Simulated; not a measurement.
**CH4O3Si: single points with varied inputs**

How do the results and run time of CH4O3Si respond when the settings are drawn wide?

Program: an electronic-structure code, Gaussian basis. Level of theory: the settings change from run to run. These are calculated values, not measurements.

## Step 1: The geometry

The structure was relaxed beforehand with PBE0-D4 in a triple-zeta def2 set.

SMILES `O=C(O)O[SiH3]`, 9 atoms, charge 0, spin multiplicity 1.

Atoms are counted from 1 here; the program's logs count them from 0.

Bond lengths: O1–C2 1.204 Å, C2–O3 1.331 Å, C2–O4 1.322 Å, O3–H6 0.965 Å, O4–Si5 1.693 Å, Si5–H7 1.479 Å, Si5–H8 1.479 Å, Si5–H9 1.479 Å. Angles: O1–C2–O3 124.9°, O1–C2–O4 124.8°, O3–C2–O4 110.3°, C2–O3–H6 106.4°, C2–O4–Si5 117.1°, O4–Si5–H7 110.1°, O4–Si5–H8 102.7°, O4–Si5–H9 110.1°, H7–Si5–H8 111.0°, H7–Si5–H9 111.7°, H8–Si5–H9 111.0°.

## Step 2: wB97X-V/ANO-RCC-VTZP

in.yaml reads:

```yaml
crystal:
  periodic: [false, false, false]
  atoms:
    - {symbol: O, position_ang: [0.945203, -1.131083, 0.643707]}
    - {symbol: C, position_ang: [1.059045, 0.001614, 0.250573]}
    - {symbol: O, position_ang: [2.189858, 0.703331, 0.264894]}
    - {symbol: O, position_ang: [0.076974, 0.726537, -0.257611]}
    - {symbol: Si, position_ang: [-1.448055, -0.001526, -0.357682]}
    - {symbol: H, position_ang: [2.864378, 0.126176, 0.643544]}
    - {symbol: H, position_ang: [-1.388499, -1.184284, -1.242932]}
    - {symbol: H, position_ang: [-2.278434, 1.065948, -0.956040]}
    - {symbol: H, position_ang: [-1.932071, -0.353110, 0.994445]}
basis:
  gaussian: {orbitals: ANO-RCC-VTZP}
hamiltonian: {xc: {name: wB97X-V}}
output: {forces: true}
```

On the command line:

```sh
$ dft run in.yaml --threads 2 --pin off --events-out ev --progress --plain --max-ram 4352MiB
```

The log of the run:

```text
Functional definition: wB97X-V
  name "wB97X-V"
  cite "Mardirossian & Head-Gordon, Phys. Chem. Chem. Phys. 16, 9904 (2014) doi:10.1039/C3CP54374A"
  cite "Becke, J. Chem. Phys. 107, 8554 (1997) doi:10.1063/1.475007"
  cite "Vydrov & Van Voorhis, J. Chem. Phys. 133, 244103 (2010) doi:10.1063/1.3521275"
  parameter omega = 0.3/bohr
  parameter cx = 0.167
  parameter cx1 = 0.603
  parameter cx2 = 1.194
  parameter css0 = 0.556
  parameter css1 = -0.257
  parameter cos0 = 1.219
  parameter cos1 = -1.850
  parameter b = 6.0
  parameter c = 0.01
  exchange = spin_sum(e_x_unif_sr(omega)*poly(b97_u_x, 1 - cx, cx1, cx2)) + cx*exact_x_sr(omega) + exact_x_lr(omega)
  correlation = spin_sum(e_c_pw_same_spin*poly(b97_u_same, css0, css1))
      + integral(e_c_pw_opposite_spin*poly(b97_u_opposite, cos0, cos1)) + vv10(b, c)
1429 factors; their error is unknown
382 factors; integrals over basis functions are off by at most 1.3e-5 eV
mean field evaluation 1: about -15137.8859 eV, gradient 6.1e1 eV
mean field evaluation 2: about -15137.8128 eV, gradient 6.5e1 eV
mean field evaluation 4: about -15143.7672 eV, gradient 3.4e0 eV
mean field evaluation 8: about -15143.7918 eV, gradient 6.1e-2 eV
mean field evaluation 16: about -15143.8392 eV, gradient 9.0e-5 eV
mean field -15143.83923390 eV, -556.5258269827 hartree, gradient 2.9e-5 eV, S^2 0.000000; 0 other end points of the search recorded, 0 dependent functions left out
the calculation of the forces begins
reference -15143.83923098 eV, -556.5258268755 hartree; 24, 24 occupied and 186, 186 virtual orbitals, 1429 factors
Total energy: -15143.83923098 eV, -556.5258268755 hartree
Relativity: scalar
Atom 0 at     0.945203    -1.131083     0.643707 Å, force    -0.018268    -0.226849     0.079974 eV/Å
Atom 1 at     1.059045     0.001614     0.250573 Å, force    -0.005683     0.047099    -0.019065 eV/Å
Atom 2 at     2.189858     0.703331     0.264894 Å, force     0.253114     0.067046     0.036884 eV/Å
Atom 3 at     0.076974     0.726537    -0.257611 Å, force     0.009352     0.149593    -0.053248 eV/Å
Atom 4 at    -1.448055    -0.001526    -0.357682 Å, force    -0.318308    -0.080460    -0.047624 eV/Å
Atom 5 at     2.864378     0.126176     0.643544 Å, force     0.008609     0.030317    -0.009390 eV/Å
Atom 6 at    -1.388499    -1.184284    -1.242932 Å, force     0.015249     0.036676     0.031060 eV/Å
Atom 7 at    -2.278434     1.065948    -0.956040 Å, force     0.024162    -0.034756     0.018864 eV/Å
Atom 8 at    -1.932071    -0.353110     0.994445 Å, force     0.031773     0.011333    -0.037454 eV/Å
Dipole moment:     0.013810     0.074972    -0.024375 e Å
```

Wall time 29 s (2 threads of Arm Neoverse V1, shared host); peak memory 0.86 GiB.

Largest force 0.332 eV/Å, dipole 0.38 D.

## Step 3: PBEsol/def2-mTZVP

This run has finite nuclei, D4 dispersion.

Changes to in.yaml since step 2:

```diff
@@ -13,4 +13,3 @@
 basis:
-  gaussian: {orbitals: ANO-RCC-VTZP}
-hamiltonian: {xc: {name: wB97X-V}}
-output: {forces: true}
+  gaussian: {orbitals: def2-mTZVP, nuclear_model: gaussian}
+hamiltonian: {xc: {name: PBEsol}, dispersion: d4}
```

Same command.

The log of the run:

```text
Functional definition: PBEsol
  name "PBEsol"
  cite "Perdew et al., Phys. Rev. Lett. 100, 136406 (2008) doi:10.1103/PhysRevLett.100.136406"
  cite "Perdew, Burke & Ernzerhof, Phys. Rev. Lett. 77, 3865 (1996) doi:10.1103/PhysRevLett.77.3865"
  parent pbesol
  exchange = pbesol_x
  correlation = pbesol_c
1030 factors; their error is unknown
mean field evaluation 1: about -15065.6532 eV, gradient 7.3e1 eV
mean field evaluation 2: about -15043.7952 eV, gradient 1.3e2 eV
mean field evaluation 4: about -15073.5376 eV, gradient 1.6e1 eV
mean field evaluation 8: about -15073.9452 eV, gradient 3.1e-1 eV
mean field evaluation 16: about -15073.9314 eV, gradient 1.5e-4 eV
mean field -15073.93136967 eV, -553.9567603578 hartree, gradient 2.7e-5 eV, S^2 0.000000; 0 other end points of the search recorded, 0 dependent functions left out
reference -15073.93140847 eV, -553.9567617835 hartree; 24, 24 occupied and 101, 101 virtual orbitals, 1030 factors
Total energy: -15073.98595445 eV, -553.9587663114 hartree
```

It took 1.7 s on 2 threads of Arm Neoverse V1, shared host.

## Step 4: BLYP/STO-3G

Set apart from the defaults: a grid of angular degree 23, a point charge of -1.00 e beside it.

Changes to in.yaml since step 3:

```diff
@@ -13,3 +13,3 @@
 basis:
-  gaussian: {orbitals: def2-mTZVP, nuclear_model: gaussian}
-hamiltonian: {xc: {name: PBEsol}, dispersion: d4}
+  gaussian: {orbitals: STO-3G, final_grid: {core_spheres: 8, valence_spheres: 7, degree: 23}, point_charges: [{charge: -1.00, position_ang: [5.991, -0.414, -0.654]}]}
+hamiltonian: {xc: {name: BLYP}}
```

The command is unchanged.

The log of the run:

```text
Functional definition: BLYP
  name "BLYP"
  cite "Becke, Phys. Rev. A 38, 3098 (1988) doi:10.1103/PhysRevA.38.3098"
  cite "Lee, Yang & Parr, Phys. Rev. B 37, 785 (1988) doi:10.1103/PhysRevB.37.785"
  parameter beta = 0.0042
  parameter a = 0.04918
  parameter b = 0.132
  parameter c = 0.2533
  parameter d = 0.349
  exchange = b88_x(beta = beta)
  correlation = lyp_c(a = a, b = b, c = c, d = d)
441 factors; integrals over basis functions are off by at most 4.2e-5 eV
mean field evaluation 1: about -14923.0006 eV, gradient 3.9e1 eV
mean field evaluation 2: about -14905.6050 eV, gradient 9.5e1 eV
mean field evaluation 4: about -14927.5481 eV, gradient 5.8e0 eV
mean field evaluation 8: about -14927.5639 eV, gradient 1.8e-1 eV
mean field -14927.56404114 eV, -548.5778602455 hartree, gradient 4.8e-5 eV, S^2 0.000000; 0 other end points of the search recorded, 0 dependent functions left out
reference -14927.56422995 eV, -548.5778671842 hartree; 24, 24 occupied and 9, 9 virtual orbitals, 441 factors
Total energy: -14927.56422995 eV, -548.5778671842 hartree
```

Run time: 0.35 s. Hardware: 2 threads of Arm Neoverse V1, shared host.

## Step 5: wB97X-V/STO-3G

This run has multiplicity 3.

Changes to in.yaml since step 4:

```diff
@@ -13,3 +13,5 @@
 basis:
-  gaussian: {orbitals: STO-3G, final_grid: {core_spheres: 8, valence_spheres: 7, degree: 23}, point_charges: [{charge: -1.00, position_ang: [5.991, -0.414, -0.654]}]}
-hamiltonian: {xc: {name: BLYP}}
+  gaussian: {orbitals: STO-3G}
+magnetization: {spin_polarized: true, initial_magnetization: 2}
+hamiltonian: {xc: {name: wB97X-V}}
+output: {forces: true}
```

The command is unchanged.

The log of the run:

```text
Functional definition: wB97X-V
  name "wB97X-V"
  cite "Mardirossian & Head-Gordon, Phys. Chem. Chem. Phys. 16, 9904 (2014) doi:10.1039/C3CP54374A"
  cite "Becke, J. Chem. Phys. 107, 8554 (1997) doi:10.1063/1.475007"
  cite "Vydrov & Van Voorhis, J. Chem. Phys. 133, 244103 (2010) doi:10.1063/1.3521275"
  parameter omega = 0.3/bohr
  parameter cx = 0.167
  parameter cx1 = 0.603
  parameter cx2 = 1.194
  parameter css0 = 0.556
  parameter css1 = -0.257
  parameter cos0 = 1.219
  parameter cos1 = -1.850
  parameter b = 6.0
  parameter c = 0.01
  exchange = spin_sum(e_x_unif_sr(omega)*poly(b97_u_x, 1 - cx, cx1, cx2)) + cx*exact_x_sr(omega) + exact_x_lr(omega)
  correlation = spin_sum(e_c_pw_same_spin*poly(b97_u_same, css0, css1))
      + integral(e_c_pw_opposite_spin*poly(b97_u_opposite, cos0, cos1)) + vv10(b, c)
441 factors; integrals over basis functions are off by at most 4.2e-5 eV
165 factors; integrals over basis functions are off by at most 3.0e-6 eV
mean field evaluation 1: about -14920.4316 eV, gradient 1.7e1 eV
mean field evaluation 2: about -14922.1832 eV, gradient 7.0e0 eV
mean field evaluation 4: about -14922.4660 eV, gradient 6.8e-1 eV
mean field evaluation 8: about -14922.4694 eV, gradient 5.6e-2 eV
mean field evaluation 16: about -14922.4695 eV, gradient 5.0e-4 eV
mean field evaluation 32: about -14922.4695 eV, gradient 1.6e-5 eV
mean field -14922.46951006 eV, -548.3906396815 hartree, gradient 7.9e-7 eV, S^2 2.002234; 2 other end points of the search recorded, 0 dependent functions left out
the calculation of the forces begins
reference -14922.46950903 eV, -548.3906396438 hartree; 25, 23 occupied and 8, 10 virtual orbitals, 441 factors
Total energy: -14922.46950903 eV, -548.3906396438 hartree
Atom 0 at     0.945203    -1.131083     0.643707 Å, force    -1.726315   -16.412026     5.677498 eV/Å
Atom 1 at     1.059045     0.001614     0.250573 Å, force     0.979208    10.335748    -3.601770 eV/Å
Atom 2 at     2.189858     0.703331     0.264894 Å, force     3.656628     4.971581    -0.958376 eV/Å
Atom 3 at     0.076974     0.726537    -0.257611 Å, force    -4.364083     3.217541    -2.257030 eV/Å
Atom 4 at    -1.448055    -0.001526    -0.357682 Å, force    -1.188876    -0.094341    -0.253798 eV/Å
Atom 5 at     2.864378     0.126176     0.643544 Å, force     2.125197    -1.882466     1.216906 eV/Å
Atom 6 at    -1.388499    -1.184284    -1.242932 Å, force    -0.132741     0.596914     0.589334 eV/Å
Atom 7 at    -2.278434     1.065948    -0.956040 Å, force     0.441598    -0.806451     0.406989 eV/Å
Atom 8 at    -1.932071    -0.353110     0.994445 Å, force     0.209385     0.073501    -0.819752 eV/Å
Dipole moment:    -0.101793    -0.236340     0.063170 e Å
```

It took 12 s on 2 threads of Arm Neoverse V1, shared host.

Largest force 17.452 eV/Å, dipole 1.27 D, ⟨S²⟩ 2.002.

## Step 6: r2SCAN50/aug-cc-pVDZ

Changes to in.yaml since step 5:

```diff
@@ -13,5 +13,3 @@
 basis:
-  gaussian: {orbitals: STO-3G}
-magnetization: {spin_polarized: true, initial_magnetization: 2}
-hamiltonian: {xc: {name: wB97X-V}}
-output: {forces: true}
+  gaussian: {orbitals: aug-cc-pVDZ}
+hamiltonian: {xc: {name: r2SCAN50}}
```

Same command.

The log of the run:

```text
Functional definition: r2SCAN50
  name "r2SCAN50"
  cite "Bursch, Neugebauer, Ehlert & Grimme, J. Chem. Phys. 156, 134105 (2022) doi:10.1063/5.0086040"
  cite "Furness, Kaplan, Ning, Perdew & Sun, J. Phys. Chem. Lett. 11, 8208 (2020) doi:10.1021/acs.jpclett.0c02405"
  cite "Furness, Kaplan, Ning, Perdew & Sun, J. Phys. Chem. Lett. 11, 9248 (2020) doi:10.1021/acs.jpclett.0c03077"
  parent r2scan
  parameter a = 0.5
  parameter k0 = 0.174
  parameter k1 = 0.065
  parameter a1 = 4.9479
  exchange = (1 - a)*r2scan_x(k0 = k0, k1 = k1, a1 = a1) + a*exact_x
  correlation = r2scan_c
1489 factors; their error is unknown
mean field evaluation 1: about -15111.7436 eV, gradient 5.4e1 eV
mean field evaluation 2: about -15111.7675 eV, gradient 5.4e1 eV
mean field evaluation 4: about -15116.4841 eV, gradient 2.7e0 eV
mean field evaluation 8: about -15116.4978 eV, gradient 4.8e-2 eV
mean field evaluation 16: about -15116.6899 eV, gradient 6.3e-5 eV
mean field -15116.68990211 eV, -555.5281074420 hartree, gradient 6.3e-5 eV, S^2 0.000000; 0 other end points of the search recorded, 0 dependent functions left out
reference -15116.68991463 eV, -555.5281079023 hartree; 24, 24 occupied and 131, 131 virtual orbitals, 1489 factors
Total energy: -15116.68991463 eV, -555.5281079023 hartree
```

Wall time 6.5 s (2 threads of Arm Neoverse V1, shared host).

[end of part 1 of 2]
